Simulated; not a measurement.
# KSrSbWO6: normal modes, part 2 of 3

The task, for KSrSbWO6: relax the cell and compute the harmonic modes.

DFT PBEsol, scalar-relativistic, plane waves, PAW.

### 4 Full relaxation

input.yaml

```yaml
crystal:
  lattice:
    - [0.0, 4.1619350057, 4.1619350057]
    - [4.1619350057, 0.0, 4.1619350057]
    - [4.1619350057, 4.1619350057, 0.0]
  atoms:
    - { symbol: K, position: [0.75, 0.75, 0.75] }
    - { symbol: Sr, position: [0.25, 0.25, 0.25] }
    - { symbol: Sb, position: [0.0, 0.0, 0.0] }
    - { symbol: W, position: [0.5, 0.5, 0.5] }
    - { symbol: O, position: [0.7305562619, 0.2694437381, 0.2694437381] }
    - { symbol: O, position: [0.2694437381, 0.7305562619, 0.7305562619] }
    - { symbol: O, position: [0.7305562619, 0.7305562619, 0.2694437381] }
    - { symbol: O, position: [0.2694437381, 0.2694437381, 0.7305562619] }
    - { symbol: O, position: [0.2694437381, 0.7305562619, 0.2694437381] }
    - { symbol: O, position: [0.7305562619, 0.2694437381, 0.7305562619] }
basis:
  ecutwfc: 420
kpoints:
  mp_grid: { grid: [6, 6, 6] }
hamiltonian:
  xc: pbesol
scf:
  occupations: { method: gaussian, width: 0.02 }
output:
  forces: true
  stress: true
  eigenvalues: true
relax:
  adjacent_minimum: "off"
  f_tol: 0.005
  max_steps: 80
  cell: { stress_tol: 0.05 }
```

Launch:

```console
dft run input.yaml --threads 2 --pin off --max-ram 5120MiB --backend cpu --events-out ev --progress --plain --runs-dir out
```

The program printed:

```text
Warning: RAYON_NUM_THREADS=2 ignored (pool sized by the plan → 2); use --threads N
Engine: dft, aarch64-unknown-linux-gnu
Pseudopotentials: kind: paw
Pseudopotential: K, paw, valence charge 9, recommended cutoff 420 eV (normal), K.paw
Pseudopotential: Sr, paw, valence charge 10, recommended cutoff 420 eV (normal), Sr.paw
Pseudopotential: Sb, paw, valence charge 15, recommended cutoff 420 eV (normal), Sb.paw
Pseudopotential: W, paw, valence charge 14, recommended cutoff 420 eV (normal), W.paw
Pseudopotential: O, paw, valence charge 6, recommended cutoff 420 eV (normal), O.paw
Functional definition: PBEsol
  exchange = pbesol_x
  correlation = pbesol_c
Crystal: 10 atoms, lattice volume = 144.184 Å³
Basis set: ecut = 420 eV, 2741 PW (Γ), exchange–correlation on 80×80×80 points (8 copies of the dense FFT grid, shifted against one another)
Bands: 52, of which v1, the nominal top of the filled ones, is band 42 counted from 1 (41 counted from 0)
Symmetry: 24 space group operations
Space group: F-43m (ITA 216), of the structure as read, at distance tolerance 5.2e-5 Å
k-points: 16 of 216 (time reversal used)
Non-local potential: K, projectors of the file, l = 0: 3, l = 1: 2, l = 2: 2
Non-local potential: Sr, projectors of the file, l = 0: 3, l = 1: 2, l = 2: 2
Non-local potential: Sb, projectors of the file, l = 0: 2, l = 1: 2, l = 2: 2, l = 3: 2
Non-local potential: W, projectors of the file, l = 0: 3, l = 1: 2, l = 2: 2, l = 3: 1
Non-local potential: O, projectors of the file, l = 0: 2, l = 1: 2, l = 2: 1
PAW form: soft (Blöchl's): semilocal exchange-correlation on the pseudo side does not see the compensation charge
PAW frozen core: K, regenerated for the run's functional, and the local potential with it (the file was generated under x = pbe(κ = 0.804, μ = 0.2195149727645171), c = pbe(β = 0.06672455060314922))
PAW frozen core: Sr, regenerated for the run's functional, and the local potential with it (the file was generated under x = pbe(κ = 0.804, μ = 0.2195149727645171), c = pbe(β = 0.06672455060314922))
PAW frozen core: Sb, regenerated for the run's functional, and the local potential with it (the file was generated under x = pbe(κ = 0.804, μ = 0.2195149727645171), c = pbe(β = 0.06672455060314922))
PAW frozen core: W, regenerated for the run's functional, and the local potential with it (the file was generated under x = pbe(κ = 0.804, μ = 0.2195149727645171), c = pbe(β = 0.06672455060314922))
PAW frozen core: O, regenerated for the run's functional, and the local potential with it (the file was generated under x = pbe(κ = 0.804, μ = 0.2195149727645171), c = pbe(β = 0.06672455060314922))
PAW one-centre angular grid: K, 110 points (default); XC on 64 Gauss nodes
PAW one-centre angular grid: Sr, 110 points (default); XC on 64 Gauss nodes
PAW one-centre angular grid: Sb, 590 points (default); XC on 64 Gauss nodes
PAW one-centre angular grid: W, 590 points (default); XC on 64 Gauss nodes
PAW one-centre angular grid: O, 110 points (default); XC on 64 Gauss nodes
Initial density: superposition of atomic densities (neutral atoms: chi_scale 0, normalization atom), corrected by the library's trained network
Initial wavefunctions: pseudopotential atomic-orbital guess
Functional: x = pbesol(κ = 0.804, μ = 0.12345679012345678), c = pbesol(β = 0.046)
SCF iter   1: F=—  HF=-25043.524215 eV  |F-HF|=—  |Δ(HF+E_count)|=         —  Δρ=1.23e-2  dr2=2.10e-1  ethr=1.77e-3  ⟨swp⟩=8.7  Hψ=3919  notcnv=0
preconditioner: auto → Resta (q_TF=auto, 2.493 Å⁻¹)  ε∞=4.6  [insulator: Δε(μ)=0.839 eV  Ē_g=12.834 eV  σ=0.020 eV  W_gap=1.00  n_scr=26 (ndim 8)  ℏωp=24.3 eV  f_vac=0.018  D(μ)=0.00/eV (n_scr^D=0)  ε∞_Penn≈4.6]
SCF iter   2: F=—  HF=-25043.469620 eV  |F-HF|=—  |Δ(HF+E_count)|=   5.46e-2  Δρ=3.39e-3  dr2=2.05e-2  ethr=2.50e-4  ⟨swp⟩=2.9  Hψ=1407  notcnv=0  defer=57
SCF iter   3: F=—  HF=-25043.465992 eV  |F-HF|=—  |Δ(HF+E_count)|=   3.63e-3  Δρ=1.58e-3  dr2=3.15e-3  ethr=2.44e-5  ⟨swp⟩=2.8  Hψ=1196  notcnv=0  defer=57
SCF iter   4: F=—  HF=-25043.465433 eV  |F-HF|=—  |Δ(HF+E_count)|=   5.59e-4  Δρ=6.51e-4  dr2=3.69e-4  ethr=3.75e-6  ⟨swp⟩=2.0  Hψ=1077  notcnv=0  defer=57
SCF iter   5: F=—  HF=-25043.465420 eV  |F-HF|=—  |Δ(HF+E_count)|=   1.28e-5  Δρ=9.94e-5  dr2=2.53e-5  ethr=4.39e-7  ⟨swp⟩=2.0  Hψ=1155  notcnv=0  defer=57
SCF iter   6: F=—  HF=-25043.465442 eV  |F-HF|=—  |Δ(HF+E_count)|=   2.25e-5  Δρ=3.57e-5  dr2=2.86e-6  ethr=3.01e-8  ⟨swp⟩=2.1  Hψ=1168  notcnv=0  defer=57
SCF iter   7: F=—  HF=-25043.465441 eV  |F-HF|=—  |Δ(HF+E_count)|=   9.18e-7  Δρ=7.94e-6  dr2=1.32e-7  ethr=3.41e-9  ⟨swp⟩=2.0  Hψ=1324  notcnv=0  defer=57
SCF iter   8: F=-25043.465441 eV  HF=-25043.465441 eV  |F-HF|=3.95e-9  |Δ(HF+E_count)|=   1.75e-8  Δρ=2.34e-6  dr2=1.04e-8  ethr=1.19e-10  ⟨swp⟩=12.2  Hψ=3946  notcnv=0
SCF 1 converged in 8 iterations: F = -25043.465441 eV  dr2 = 1.04e-8
relax step   1: F+E_penalty+E_count = -25043.46544148 eV  Δ(F+E_penalty+E_count) = +0.000e0 eV  max|allowed force component| = 3.861e-2 eV/Å  Δτ_max = 0.0000 Å  P = -0.363 GPa  Ω = 144.184 Å³  (8 SCF iters, dr2 threshold 1.00e-7 eV, accepted)
Crystal: 10 atoms, lattice volume = 143.756 Å³
Initial density: handed on by an earlier stage of this run
Initial wavefunctions: those handed on with the density
iter 1 solved again at ethr=2.63e-7 eV; its pass at ethr=3.10e-3 eV (dr2=2.21e-4 eV) is discarded
SCF iter   1: F=—  HF=-25043.467244 eV  |F-HF|=—  |Δ(HF+E_count)|=         —  Δρ=3.77e-4  dr2=1.70e-4  ethr=2.63e-7  ⟨swp⟩=2.0  Hψ=3764  notcnv=0
preconditioner: auto → Resta (q_TF=auto, 2.495 Å⁻¹)  ε∞=4.6  [insulator: Δε(μ)=0.823 eV  Ē_g=12.932 eV  σ=0.020 eV  W_gap=1.00  n_scr=26 (ndim 8)  ℏωp=24.4 eV  f_vac=0.015  D(μ)=0.00/eV (n_scr^D=0)  ε∞_Penn≈4.6]
SCF iter   2: F=—  HF=-25043.467230 eV  |F-HF|=—  |Δ(HF+E_count)|=   1.36e-5  Δρ=1.40e-4  dr2=2.52e-5  ethr=2.02e-7  ⟨swp⟩=2.0  Hψ=1310  notcnv=0
SCF iter   3: F=—  HF=-25043.467226 eV  |F-HF|=—  |Δ(HF+E_count)|=   4.48e-6  Δρ=7.26e-5  dr2=7.10e-6  ethr=2.99e-8  ⟨swp⟩=2.0  Hψ=1116  notcnv=0
SCF iter   4: F=—  HF=-25043.467225 eV  |F-HF|=—  |Δ(HF+E_count)|=   1.08e-6  Δρ=2.87e-5  dr2=1.23e-6  ethr=8.46e-9  ⟨swp⟩=2.1  Hψ=1393  notcnv=0
SCF iter   5: F=-25043.467224 eV  HF=-25043.467224 eV  |F-HF|=1.26e-8  |Δ(HF+E_count)|=   1.84e-7  Δρ=5.44e-6  dr2=6.97e-8  ethr=3.92e-10  ⟨swp⟩=6.8  Hψ=3687  notcnv=0
SCF 2 converged in 5 iterations: F = -25043.467224 eV  dr2 = 6.97e-8
relax step   2: F+E_penalty+E_count = -25043.46722439 eV  Δ(F+E_penalty+E_count) = -1.783e-3 eV  max|allowed force component| = 5.436e-3 eV/Å  Δτ_max = 0.0000 Å  P = +0.121 GPa  Ω = 143.756 Å³  energy of the carried Pulay correction = +1.460e-3 eV  (5 SCF iters, dr2 threshold 3.29e-7 eV, accepted)
Crystal: 10 atoms, lattice volume = 143.884 Å³
iter 1 solved again at ethr=2.09e-8 eV; its pass at ethr=3.10e-3 eV (dr2=1.76e-5 eV) is discarded
SCF iter   1: F=—  HF=-25043.466825 eV  |F-HF|=—  |Δ(HF+E_count)|=         —  Δρ=9.43e-5  dr2=1.46e-5  ethr=2.09e-8  ⟨swp⟩=2.0  Hψ=3758  notcnv=0
preconditioner: auto → Resta (q_TF=auto, 2.494 Å⁻¹)  ε∞=4.6  [insulator: Δε(μ)=0.824 eV  Ē_g=12.925 eV  σ=0.020 eV  W_gap=1.00  n_scr=26 (ndim 8)  ℏωp=24.4 eV  f_vac=0.016  D(μ)=0.00/eV (n_scr^D=0)  ε∞_Penn≈4.6]
SCF iter   2: F=—  HF=-25043.466843 eV  |F-HF|=—  |Δ(HF+E_count)|=   1.88e-5  Δρ=3.81e-5  dr2=1.87e-6  ethr=1.74e-8  ⟨swp⟩=2.0  Hψ=1174  notcnv=0
SCF iter   3: F=—  HF=-25043.466843 eV  |F-HF|=—  |Δ(HF+E_count)|=   3.82e-7  Δρ=1.99e-5  dr2=5.28e-7  ethr=2.23e-9  ⟨swp⟩=2.0  Hψ=1143  notcnv=0
SCF iter   4: F=—  HF=-25043.466843 eV  |F-HF|=—  |Δ(HF+E_count)|=   9.98e-8  Δρ=8.45e-6  dr2=1.35e-7  ethr=6.28e-10  ⟨swp⟩=2.1  Hψ=1395  notcnv=0
SCF iter   5: F=-25043.466843 eV  HF=-25043.466843 eV  |F-HF|=1.67e-9  |Δ(HF+E_count)|=   2.84e-8  Δρ=2.04e-6  dr2=7.27e-9  ethr=4.33e-11  ⟨swp⟩=5.4  Hψ=3106  notcnv=0
SCF 3 converged in 5 iterations: F = -25043.466843 eV  dr2 = 7.27e-9
relax step   3: F+E_penalty+E_count = -25043.46684297 eV  Δ(F+E_penalty+E_count) = +3.814e-4 eV  max|allowed force component| = 2.321e-3 eV/Å  Δτ_max = 0.0003 Å  P = -0.000 GPa  Ω = 143.884 Å³  energy of the carried Pulay correction = +1.022e-3 eV  (5 SCF iters, dr2 threshold 3.64e-8 eV, accepted)
Initial wavefunctions: pseudopotential atomic-orbital guess (no wavefunctions were taken with the density)
iter 1 solved again at ethr=2.07e-6 eV; its pass at ethr=3.10e-3 eV (dr2=1.74e-3 eV) is discarded
SCF iter   1: F=—  HF=-25043.465893 eV  |F-HF|=—  |Δ(HF+E_count)|=         —  Δρ=1.46e-5  dr2=5.78e-8  ethr=2.07e-6  ⟨swp⟩=3.4  Hψ=6038  notcnv=0
eigensolver tolerance schedule: the retry pair's looser diagonalisation over-reported the residual by 30102.25 of it (diagonalisation noise at an unbounded share of the residual, at the tolerance the schedule requests for it); recorded, not acted on — ethr = c·dr2/N_el stays at c = 1.0e-1
preconditioner: auto → Resta (q_TF=auto, 2.494 Å⁻¹)  ε∞=4.6  [insulator: Δε(μ)=0.826 eV  Ē_g=12.926 eV  σ=0.020 eV  W_gap=1.00  n_scr=26 (ndim 8)  ℏωp=24.4 eV  f_vac=0.016  D(μ)=0.00/eV (n_scr^D=0)  ε∞_Penn≈4.6]
SCF iter   2: F=—  HF=-25043.465925 eV  |F-HF|=—  |Δ(HF+E_count)|=   3.20e-5  Δρ=8.53e-6  dr2=2.44e-8  ethr=6.88e-11  ⟨swp⟩=4.0  Hψ=2510  notcnv=0
SCF iter   3: F=—  HF=-25043.465925 eV  |F-HF|=—  |Δ(HF+E_count)|=   1.42e-8  Δρ=3.74e-6  dr2=1.36e-8  ethr=2.91e-11  ⟨swp⟩=2.0  Hψ=1328  notcnv=0
SCF iter   4: F=—  HF=-25043.465925 eV  |F-HF|=—  |Δ(HF+E_count)|=  3.13e-10  Δρ=9.71e-7  dr2=1.56e-9  ethr=1.62e-11  ⟨swp⟩=2.0  Hψ=1109  notcnv=0
SCF iter   5: F=—  HF=-25043.465925 eV  |F-HF|=—  |Δ(HF+E_count)|=  2.55e-11  Δρ=7.21e-7  dr2=5.95e-10  ethr=1.86e-12  ⟨swp⟩=2.0  Hψ=1071  notcnv=0
SCF iter   6: F=-25043.465925 eV  HF=-25043.465925 eV  |F-HF|=0.00e0  |Δ(HF+E_count)|=  1.16e-10  Δρ=6.79e-8  dr2=1.27e-11  ethr=1.00e-12  ⟨swp⟩=4.0  Hψ=3416  notcnv=0
SCF 4 converged in 6 iterations: F = -25043.465925 eV  dr2 = 1.27e-11
relax step   4: F+E_penalty+E_count = -25043.46592532 eV  Δ(F+E_penalty+E_count) = +9.177e-4 eV  max|allowed force component| = 2.305e-3 eV/Å  Δτ_max = 0.0000 Å  P = -0.012 GPa  Ω = 143.884 Å³  stress off target by 1.18e-2 GPa  SCF on the basis re-selected at this cell (its energy is not comparable with the rows above)  (6 SCF iters)
basis re-selected at this cell: Δ(F+E_penalty+E_count) = +9.177e-4 eV, ΔP = -0.012 GPa vs the last step (what re-selecting the basis moved, of the pressure what is left beyond the Pulay correction that the steps carried, after the strain that the cell walked since its last selection, with what the two solves' SCF thresholds leave and, on support functions, any second-order correction that the steps lacked; it is no measure of the basis error at this ecutwfc). This SCF's stress stands 1.18e-2 GPa from its target on what of the cell is left free (relax.cell.stress_tol is 5.00e-2 GPa) and its largest allowed force component is 2.31e-3 eV/Å (relax.f_tol is 5.00e-3 eV/Å): within both
SCF converged after 6 iterations
Free energy (F): -25043.465925 eV
Harris-Foulkes:  -25043.465925 eV  (|F-HF|=0.00e0)
Internal energy: -25043.465925 eV  (E = F + TS)
E sigma→0 (E₀):  -25043.465925 eV
Fermi energy:    10.638535 eV
--- Per-component energies (eV) ---
  E_band       = -551.111621
  E_kinetic    = 2201.678240
  E_local      = -5889.290971  (includes V_loc(G=0)·N_el)
  E_nonlocal   = 868.495509
  E_hartree    = 2194.086313
  E_xc         = -1146.070880
  E_vxc        = -1222.492555  (∫ρ·V_xc dr)
  E_paw        = -17250.585528  (= ΣΔE_a)
  E_vpaw       = -897.689003  (= ΣTr[D̂ρ^β])
  E_aug_tail   = 0.014489  (compensation charges beyond the density's cutoff)
  E_ewald      = -6022.800708
  E_core_change = 1.007609  (= ΣΔE_core)
  E_smearing   = -0.000000  (= −TS)
  E_closure    = 0.000000  (closes the sum)
  Σ components = -25043.465925   (vs F -25043.465925, Δ=0.00e0)
--- Forces (eV/Å), atoms counted from 1 ---
  atom   1  K      0.00000000     0.00000000     0.00000000
  atom   2  Sr     0.00000000     0.00000000     0.00000000
  atom   3  Sb    -0.00000000    -0.00000000    -0.00000000
  atom   4  W     -0.00000000     0.00000000     0.00000000
  atom   5  O      0.00230504    -0.00000000    -0.00000000
  atom   6  O     -0.00230504     0.00000000     0.00000000
  atom   7  O      0.00000000     0.00000000    -0.00230504
  atom   8  O     -0.00000000    -0.00000000     0.00230504
  atom   9  O     -0.00000000     0.00230504     0.00000000
  atom  10  O      0.00000000    -0.00230504    -0.00000000
  max |Σ_I F_I| component: 4.51e-17 eV/Å
--- Stress (GPa, compression-positive) ---
       -0.011766      -0.000000      -0.000000
       -0.000000      -0.011766      -0.000000
       -0.000000      -0.000000      -0.011766
  P = ⅓ Tr σ = -0.0118 GPa (-0.118 kbar)
--- Band table (eV; the first three rows and the last of 16) ---
  k-point 0: bands = ["-66.1226", "-30.4037", "-30.4037", "-30.4037", "-25.4863", "-19.3717", "-19.3150", "-19.3150", "-19.2870", "-19.2870", "-19.2870", "-9.4823", "-8.3869", "-8.3869", "-7.9550", "-7.9550", "-7.9550", "-7.5182", "-7.5182", "-7.5182", "-3.0585", "-3.0585", "-3.0585", "-0.4518", "3.7994", "3.7994", "4.0178", "4.0178", "4.0178", "4.3356", "4.3356", "4.3356", "6.9982", "6.9982", "6.9982", "7.1602", "7.1602", "7.1602", "8.0532", "8.0532", "8.0532", "8.4612", "11.2836", "11.2836", "11.2836", "13.3652", "13.3652", "13.3652", "13.6114", "13.8501", "13.8501", "16.0304"]
  k-point 1: bands = ["-66.1226", "-30.4038", "-30.4037", "-30.4037", "-25.4861", "-19.3723", "-19.3149", "-19.3149", "-19.2870", "-19.2870", "-19.2860", "-9.4431", "-8.4647", "-8.4647", "-8.1418", "-7.9118", "-7.9118", "-7.4676", "-7.4676", "-7.4014", "-3.0480", "-3.0480", "-3.0205", "-0.2433", "3.3037", "3.3037", "3.8001", "4.0671", "4.0671", "4.1925", "4.9204", "4.9204", "6.6462", "6.8192", "6.8192", "7.0468", "7.1609", "7.1609", "7.9169", "7.9169", "7.9915", "9.0278", "11.2745", "11.3915", "11.3915", "13.3511", "13.3511", "13.3860", "14.0982", "14.0982", "14.1440", "15.8085"]
  k-point 2: bands = ["-66.1226", "-30.4039", "-30.4037", "-30.4037", "-25.4858", "-19.3734", "-19.3148", "-19.3148", "-19.2870", "-19.2870", "-19.2839", "-9.3335", "-8.5806", "-8.5806", "-8.4566", "-7.8646", "-7.8646", "-7.3665", "-7.3665", "-7.2530", "-3.0268", "-3.0268", "-2.9440", "0.2517", "2.8419", "2.8419", "3.1599", "4.1128", "4.1433", "4.1433", "5.6348", "5.6348", "5.9426", "6.4834", "6.4834", "7.1692", "7.1885", "7.1885", "7.6043", "7.6043", "7.8441", "9.8275", "11.1790", "11.5116", "11.5116", "13.3300", "13.3300", "13.7531", "14.6258", "14.6258", "14.8848", "15.6404"]
  k-point 15: bands = ["-66.1226", "-30.4039", "-30.4038", "-30.4038", "-25.4854", "-19.3746", "-19.3152", "-19.3148", "-19.2869", "-19.2868", "-19.2817", "-9.2561", "-8.9409", "-8.4837", "-8.2345", "-8.0450", "-7.9945", "-7.2815", "-7.2094", "-7.1998", "-2.9701", "-2.9562", "-2.9287", "-0.2140", "2.9457", "3.6902", "3.9956", "4.1293", "4.3298", "4.6322", "4.9046", "5.0769", "5.9195", "6.2904", "6.4468", "6.5289", "6.6431", "6.7921", "7.1211", "7.4186", "7.8433", "8.6438", "11.3494", "11.8679", "12.2082", "13.5985", "14.5283", "14.5670", "15.0850", "15.1997", "15.3592", "15.7398"]
--- Relaxed structure (3 steps of the walk, 3 accepted, 1 SCFs on fresh bases) ---
  F+E_penalty+E_count = -25043.46592532 eV   max|allowed force component| = 2.305e-3 eV/Å   (the final SCF, on the basis selected at the relaxed cell)
  cell:  # Å, volume = 143.8842 Å³
    - [2.5476860164477955e-34, 4.1590518801309635, 4.1590518801309635]
    - [4.1590518801309635, 1.1464587074015077e-33, 4.1590518801309635]
    - [4.1590518801309635, 4.1590518801309635, 2.8279314782570526e-33]
  atoms:
    - { symbol: K, position: [0.75, 0.75, 0.75] }
    - { symbol: Sr, position: [0.25, 0.25, 0.25] }
    - { symbol: Sb, position: [-1.3025217488988005e-21, 1.3432255535518904e-21, 1.3025217488988061e-21] }
    - { symbol: W, position: [0.5, 0.5, 0.5] }
    - { symbol: O, position: [0.7305179997330795, 0.26948200026692054, 0.2694820002669205] }
    - { symbol: O, position: [0.2694820002669206, 0.7305179997330794, 0.7305179997330793] }
    - { symbol: O, position: [0.7305179997330794, 0.7305179997330794, 0.2694820002669206] }
    - { symbol: O, position: [0.26948200026692054, 0.26948200026692054, 0.7305179997330795] }
    - { symbol: O, position: [0.26948200026692054, 0.7305179997330795, 0.2694820002669205] }
    - { symbol: O, position: [0.7305179997330794, 0.2694820002669206, 0.7305179997330793] }
```

Run time: 26 s. Hardware: 2 threads of Arm Neoverse V2, shared host; peak memory 0.48 GiB.

Step by step:

```
step  E - E(step 1) (eV/cell)  largest force component (eV/Å)  pressure (GPa)  volume (Å³)
   1                   0.0000                          0.0386           -0.36       144.18
   2                  -0.0018                          0.0054            0.12       143.76
   3                  -0.0014                          0.0023            0.00       143.88
   4                  -0.0005                          0.0023           -0.01       143.88
```

Step 1 is the start. Step 4 repeats the geometry before it on a plane-wave basis chosen anew for that cell, so its energy need not be comparable with the rows above.

Lengths and angles in the start's conventional setting:

|  | before | after | change |
| --- | --- | --- | --- |
| a (Å) | 8.324 | 8.318 | -0.1 % |
| b (Å) | 8.324 | 8.318 | -0.1 % |
| c (Å) | 8.324 | 8.318 | -0.1 % |
| volume (Å³/atom) | 14.42 | 14.39 | -0.2 % |
| shortest distance (Å) | 1.919 | 1.917 | -0.1 % |
| space group (0.01 Å) | F-43m | F-43m | same |

The run keeps the 24 symmetry operations of the start, so it could not have lowered the symmetry.

### 5 Variant: mp_grid.grid [2, 2, 2]

input.yaml

```yaml
crystal:
  lattice:
    - [0.0, 4.1590518801, 4.1590518801]
    - [4.1590518801, 0.0, 4.1590518801]
    - [4.1590518801, 4.1590518801, 0.0]
  atoms:
    - { symbol: K, position: [0.75, 0.75, 0.75] }
    - { symbol: Sr, position: [0.25, 0.25, 0.25] }
    - { symbol: Sb, position: [0.0, 0.0, 0.0] }
    - { symbol: W, position: [0.5, 0.5, 0.5] }
    - { symbol: O, position: [0.7305179997, 0.2694820003, 0.2694820003] }
    - { symbol: O, position: [0.2694820003, 0.7305179997, 0.7305179997] }
    - { symbol: O, position: [0.7305179997, 0.7305179997, 0.2694820003] }
    - { symbol: O, position: [0.2694820003, 0.2694820003, 0.7305179997] }
    - { symbol: O, position: [0.2694820003, 0.7305179997, 0.2694820003] }
    - { symbol: O, position: [0.7305179997, 0.2694820003, 0.7305179997] }
basis:
  ecutwfc: 420
kpoints:
  mp_grid: { grid: [2, 2, 2] }
hamiltonian:
  xc: pbesol
scf:
  occupations: { method: gaussian, width: 0.02 }
output:
  forces: true
  eigenvalues: true
  stress: true
```

Launch:

```console
dft run input.yaml --threads 2 --pin off --max-ram 5120MiB --backend cpu --events-out ev --progress --plain --runs-dir out
```

The program printed (excerpt; [...] marks lines left out):

```text
Warning: RAYON_NUM_THREADS=2 ignored (pool sized by the plan → 2); use --threads N
[...]
[... 5 set-up lines as earlier in the session ...]
[...]
  atom   4  W     -0.00000000     0.00000000     0.00000000
  atom   5  O      0.13096302     0.00000000     0.00000000
  atom   6  O     -0.13096302    -0.00000000     0.00000000
  atom   7  O      0.00000000     0.00000000    -0.13096302
  atom   8  O     -0.00000000     0.00000000     0.13096302
[...]
--- Stress (GPa, compression-positive) ---
        0.419565       0.000000      -0.000000
        0.000000       0.419565       0.000000
       -0.000000       0.000000       0.419565
  P = ⅓ Tr σ = 0.4196 GPa (4.196 kbar)
--- Band table (eV) ---
[...]
```

Run time: 1.3 s. Hardware: 2 threads of Arm Neoverse V2, shared host; peak memory 0.41 GiB.

| run | ending | energy change | pressure (GPa) | gap (eV) | force (eV/Å) | cycles | time |
| --- | --- | --- | --- | --- | --- | --- | --- |
| step 4 | converged | 0 | 0.0 | 0.83 | 0.00 | - | 26 s |
| variant | converged | +31.2 meV/atom | 0.4 | 0.78 | 0.13 | 8 | 1.3 s |

Changing the k-point mesh moves the energy by +31.2 meV/atom, and the pressure goes from 0.0 to 0.4 GPa, the gap on the mesh goes from 0.83 to 0.78 eV and the largest force goes from 0.00 to 0.13 eV/Å. Sampling errors of the energy have no fixed sign. A gap read on a mesh depends on which points the mesh holds, and a coarse mesh shifts the density too. These settings are too coarse to quote as the system's properties.

(Part 2 of 3 ends here.)
